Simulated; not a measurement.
**GaN: single points about a listed cell**

Aim: see how energy, forces, stress and gap of GaN answer to moves of single atoms, further strains and shifts, swapped elements, distortions that keep the symmetry, other functionals. Nothing is relaxed unless a step says so.

The COD entry's cell or inner coordinates are ideal or old and differ from later refinements, so a difference from it is no clean test against experiment.

Method: DFT PBE, scalar-relativistic, plane waves, PAW.

1 further run of the same task is left out (set aside as unsound or not needed).

## (1) The starting structure

It takes space group P6_3mc (No. 186, hexagonal). Conventional cell: a = 3.180 Å, b = 3.180 Å, c = 5.166 Å, α = 90.00°, β = 90.00°, γ = 120.00°. Around Ga (site symmetry 3m) lie 4 N at 1.94 to 1.95 Å. N (site symmetry 3m) is surrounded by 4 Ga at 1.94 to 1.95 Å.

Coordinates:

```
Ga N
1.0
     3.18000    0.00000    0.00000
    -1.59000    2.75396    0.00000
     0.00000    0.00000    5.16600
Ga N
2 2
Direct
  0.33333 0.66667 0.00000
  0.66667 0.33333 0.50000
  0.33333 0.66667 0.37500
  0.66667 0.33333 0.87500
```

The structure comes from the Crystallography Open Database.

## (2) A distortion that keeps the symmetry

The change: strain xx, yy, zz, yz, xz, xy = -2.0, -2.0, -5.0, +0.0, +0.0, +0.0 %; atoms moved by 0.10 Å root mean square, at most 0.10 Å.

File input.yaml:

```yaml
crystal:
  lattice:
    - [3.1171310672, 0.0, 0.0]
    - [-1.5585655336, 2.6995146911, 0.0]
    - [0.0, 0.0, 4.90888818]
  atoms:
    - { symbol: Ga, position: [0.3333333333, 0.6666666667, -0.0193573364] }
    - { symbol: Ga, position: [0.6666666667, 0.3333333333, 0.4806426636] }
    - { symbol: "N", position: [0.3333333333, 0.6666666667, 0.3943573364] }
    - { symbol: "N", position: [0.6666666667, 0.3333333333, 0.8943573364] }
basis:
  ecutwfc: 420
kpoints:
  mp_grid: { grid: [12, 12, 6] }
hamiltonian:
  xc: pbe
scf:
  occupations: { method: gaussian, width: 0.02 }
output:
  forces: true
  stress: true
  eigenvalues: true
```

Output, shortened:

```text
Warning: RAYON_NUM_THREADS=1 ignored (pool sized by the plan → 1); use --threads N
[...]
Pseudopotentials: kind: paw
Pseudopotential: Ga, paw, valence charge 13, recommended cutoff 420 eV (normal), Ga.paw
Pseudopotential: N, paw, valence charge 5, recommended cutoff 420 eV (normal), N.paw
Functional definition: PBE
[...]
Crystal: 4 atoms, lattice volume = 41.307 Å³
Basis set: ecut = 420 eV, 797 PW (Γ), exchange–correlation on 48×48×72 points (8 copies of the dense FFT grid, shifted against one another)
Bands: 22, of which v1, the nominal top of the filled ones, is band 18 counted from 1 (17 counted from 0)
Symmetry: 12 space group operations
Space group: P63mc (ITA 186), of the structure as read, at distance tolerance 3.5e-5 Å
k-points: 76 of 864 (time reversal used)
[...]
SCF iter   1: F=—  HF=-8335.094142 eV  |F-HF|=—  |Δ(HF+E_count)|=         —  Δρ=1.47e-3  dr2=4.36e-4  ethr=1.77e-3  ⟨swp⟩=5.6  Hψ=7232  notcnv=0
[...]
SCF iter   6: F=-8335.094948 eV  HF=-8335.094948 eV  |F-HF|=7.15e-8  |Δ(HF+E_count)|=   9.74e-7  Δρ=1.24e-5  dr2=5.64e-8  ethr=2.78e-10  ⟨swp⟩=3.1  Hψ=7359  notcnv=0
[...]
SCF converged after 6 iterations
Free energy (F): -8335.094948 eV
[...]
E sigma→0 (E₀):  -8335.094948 eV
Fermi energy:    12.778732 eV
[...]
--- Forces (eV/Å), atoms counted from 1 ---
  atom   1  Ga    -0.00000000     0.00000000     1.40496633
  atom   2  Ga    -0.00000000     0.00000000     1.40496633
  atom   3  N      0.00000000     0.00000000    -1.40497192
  atom   4  N     -0.00000000     0.00000000    -1.40497192
[...]
--- Stress (GPa, compression-positive) ---
       35.678241      -0.000000       0.000000
        0.000000      35.678241       0.000000
        0.000000       0.000000      20.980613
  P = ⅓ Tr σ = 30.7790 GPa (307.790 kbar)
--- Band table (eV; the first three rows and the last of 76) ---
  k-point 0: bands = ["-5.6119", "-4.4438", "-2.3572", "-2.3572", "-2.3019", "-2.3019", "-2.1975", "-1.9892", "-1.9892", "-1.8533", "-1.8533", "-0.3799", "4.1048", "10.0340", "10.0340", "11.1354", "11.1354", "11.5751", "13.9824", "15.6595", "21.4381", "21.4381"]
[...]
```

Wall time 6.6 s (1 thread of an Arm CPU, shared host); peak memory 0.35 GiB.

## (3) One element swapped, cell strained: Ga → Al, first probe

The change: Al takes all sites of Ga, and lengths are scaled by 0.997 as a first guess of the size; strain xx, yy, zz, yz, xz, xy = -3.0, -3.0, -4.5, +0.0, +0.0, +0.0 %; atoms moved by 0.15 Å root mean square, at most 0.15 Å.

File input.yaml:

```yaml
crystal:
  lattice:
    - [3.0752004485, 0.0, 0.0]
    - [-1.5376002243, 2.6632017101, 0.0]
    - [0.0, 0.0, 4.9185015974]
  atoms:
    - { symbol: Al, position: [0.3333333333, 0.6666666667, 0.0290360046] }
    - { symbol: Al, position: [0.6666666667, 0.3333333333, 0.5290360046] }
    - { symbol: "N", position: [0.3333333333, 0.6666666667, 0.3459639954] }
    - { symbol: "N", position: [0.6666666667, 0.3333333333, 0.8459639954] }
basis:
  ecutwfc: 420
kpoints:
  mp_grid: { grid: [6, 6, 4] }
hamiltonian:
  xc: pbe
scf:
  occupations: { method: gaussian, width: 0.1 }
output:
  forces: true
  stress: true
  eigenvalues: true
```

Output, shortened:

```text
[...]
SCF converged after 6 iterations
Free energy (F): -1845.793306 eV
[...]
E sigma→0 (E₀):  -1845.793306 eV
Fermi energy:    9.690899 eV
[...]
--- Forces (eV/Å), atoms counted from 1 ---
  atom   1  Al    -0.00000000     0.00000000   -10.70653748
  atom   2  Al     0.00000000    -0.00000000   -10.70653748
  atom   3  N     -0.00000000     0.00000000    10.70653939
  atom   4  N      0.00000000    -0.00000000    10.70653939
[...]
--- Stress (GPa, compression-positive) ---
       -1.453923       0.000000       0.000000
        0.000000      -1.453923       0.000000
        0.000000       0.000000     106.416898
  P = ⅓ Tr σ = 34.5030 GPa (345.030 kbar)
--- Band table (eV; the first three rows and the last of 21) ---
  k-point 0: bands = ["-7.8865", "-5.6436", "1.2006", "6.5344", "6.9879", "6.9879", "7.5926", "7.5926", "11.7875", "14.1639", "17.3184", "19.0803"]
[...]
```

Run time: 1.2 s. Hardware: 1 thread of an Arm CPU, shared host; peak memory 0.27 GiB.

## (4) One element swapped, cell strained: Ga → Al

Changes to input.yaml since step 3:

```diff
@@ -13,3 +13,3 @@
 kpoints:
-  mp_grid: { grid: [6, 6, 4] }
+  mp_grid: { grid: [9, 9, 6] }
 hamiltonian:
@@ -17,3 +17,3 @@
 scf:
-  occupations: { method: gaussian, width: 0.1 }
+  occupations: { method: gaussian, width: 0.02 }
 output:
```

Output, shortened:

```text
Warning: RAYON_NUM_THREADS=1 ignored (pool sized by the plan → 1); use --threads N
[...]
[... 1 set-up line as earlier in the session ...]
Pseudopotential: Al, paw, valence charge 3, recommended cutoff 420 eV (normal), Al.paw
[... 2 set-up lines as earlier in the session ...]
[...]
Crystal: 4 atoms, lattice volume = 40.282 Å³
Basis set: ecut = 420 eV, 785 PW (Γ), exchange–correlation on 48×48×72 points (8 copies of the dense FFT grid, shifted against one another)
Bands: 12, of which v1, the nominal top of the filled ones, is band 8 counted from 1 (7 counted from 0)
[... 1 set-up line as earlier in the session ...]
Space group: P63mc (ITA 186), of the structure as read, at distance tolerance 3.4e-5 Å
k-points: 48 of 486 (time reversal used)
[...]
SCF iter   1: F=—  HF=-1845.793800 eV  |F-HF|=—  |Δ(HF+E_count)|=         —  Δρ=1.91e-3  dr2=7.11e-4  ethr=1.77e-3  ⟨swp⟩=6.1  Hψ=3980  notcnv=0
[...]
SCF iter   6: F=-1845.795185 eV  HF=-1845.795185 eV  |F-HF|=1.66e-10  |Δ(HF+E_count)|=   5.25e-9  Δρ=1.06e-6  dr2=3.33e-10  ethr=2.34e-11  ⟨swp⟩=1.3  Hψ=1728  notcnv=0
[...]
SCF converged after 6 iterations
Free energy (F): -1845.795185 eV
[...]
E sigma→0 (E₀):  -1845.795185 eV
Fermi energy:    9.689104 eV
[...]
--- Forces (eV/Å), atoms counted from 1 ---
  atom   1  Al    -0.00000000     0.00000000   -10.70612282
  atom   2  Al     0.00000000     0.00000000   -10.70612282
  atom   3  N     -0.00000000     0.00000000    10.70611602
  atom   4  N      0.00000000    -0.00000000    10.70611602
[...]
--- Stress (GPa, compression-positive) ---
       -1.486787       0.000000      -0.000000
        0.000000      -1.486787       0.000000
       -0.000000       0.000000     106.462194
  P = ⅓ Tr σ = 34.4962 GPa (344.962 kbar)
--- Band table (eV; the first three rows and the last of 48) ---
  k-point 0: bands = ["-7.8874", "-5.6447", "1.2001", "6.5333", "6.9868", "6.9868", "7.5914", "7.5914", "11.7867", "14.1634", "17.3175", "19.0802"]
[...]
```

Run time: 2.7 s. Hardware: 1 thread of an Arm CPU, shared host; peak memory 0.3 GiB.

## (5) A change within the space group

The change: strain xx, yy, zz, yz, xz, xy = +0.5, +0.5, +3.5, +0.0, +0.0, +0.0 %; atoms moved by 0.15 Å root mean square, at most 0.15 Å.

File input.yaml:

```yaml
crystal:
  lattice:
    - [3.1965356587, 0.0, 0.0]
    - [-1.5982678294, 2.7682810845, 0.0]
    - [0.0, 0.0, 5.3478432]
  atoms:
    - { symbol: Ga, position: [0.3333333333, 0.6666666667, 0.0290360046] }
    - { symbol: Ga, position: [0.6666666667, 0.3333333333, 0.5290360046] }
    - { symbol: "N", position: [0.3333333333, 0.6666666667, 0.3459639954] }
    - { symbol: "N", position: [0.6666666667, 0.3333333333, 0.8459639954] }
basis:
  ecutwfc: 420
kpoints:
  mp_grid: { grid: [12, 12, 6] }
hamiltonian:
  xc: pbe
scf:
  occupations: { method: gaussian, width: 0.02 }
output:
  forces: true
  stress: true
  eigenvalues: true
```

Output, shortened:

```text
Warning: RAYON_NUM_THREADS=1 ignored (pool sized by the plan → 1); use --threads N
[...]
[... 4 set-up lines as earlier in the session ...]
[...]
Crystal: 4 atoms, lattice volume = 47.323 Å³
Basis set: ecut = 420 eV, 929 PW (Γ), exchange–correlation on 48×48×72 points (8 copies of the dense FFT grid, shifted against one another)
Bands: 22, of which v1, the nominal top of the filled ones, is band 18 counted from 1 (17 counted from 0)
[... 1 set-up line as earlier in the session ...]
Space group: P63mc (ITA 186), of the structure as read, at distance tolerance 3.6e-5 Å
k-points: 76 of 864 (time reversal used)
[...]
SCF iter   1: F=—  HF=-8334.288397 eV  |F-HF|=—  |Δ(HF+E_count)|=         —  Δρ=1.45e-3  dr2=3.85e-4  ethr=1.77e-3  ⟨swp⟩=5.7  Hψ=7139  notcnv=0
[...]
SCF iter   6: F=-8334.289864 eV  HF=-8334.289864 eV  |F-HF|=2.55e-8  |Δ(HF+E_count)|=   5.16e-7  Δρ=1.33e-5  dr2=6.73e-8  ethr=2.78e-10  ⟨swp⟩=5.1  Hψ=7385  notcnv=0
[...]
SCF converged after 6 iterations
Free energy (F): -8334.289864 eV
[...]
E sigma→0 (E₀):  -8334.289864 eV
Fermi energy:    10.118571 eV
[...]
--- Forces (eV/Å), atoms counted from 1 ---
  atom   1  Ga     0.00000000     0.00000000    -6.43478150
  atom   2  Ga    -0.00000000     0.00000000    -6.43478150
  atom   3  N      0.00000000    -0.00000000     6.43482683
  atom   4  N     -0.00000000    -0.00000000     6.43482683
[...]
--- Stress (GPa, compression-positive) ---
       -5.270637      -0.000000       0.000000
       -0.000000      -5.270637      -0.000000
        0.000000      -0.000000      38.236392
  P = ⅓ Tr σ = 9.2317 GPa (92.317 kbar)
--- Band table (eV; the first three rows and the last of 76) ---
[... band rows left out ...]
[...]
```

It took 7.1 s on 1 thread of an Arm CPU, shared host; peak memory 0.36 GiB.

[end of part 1 of 2]
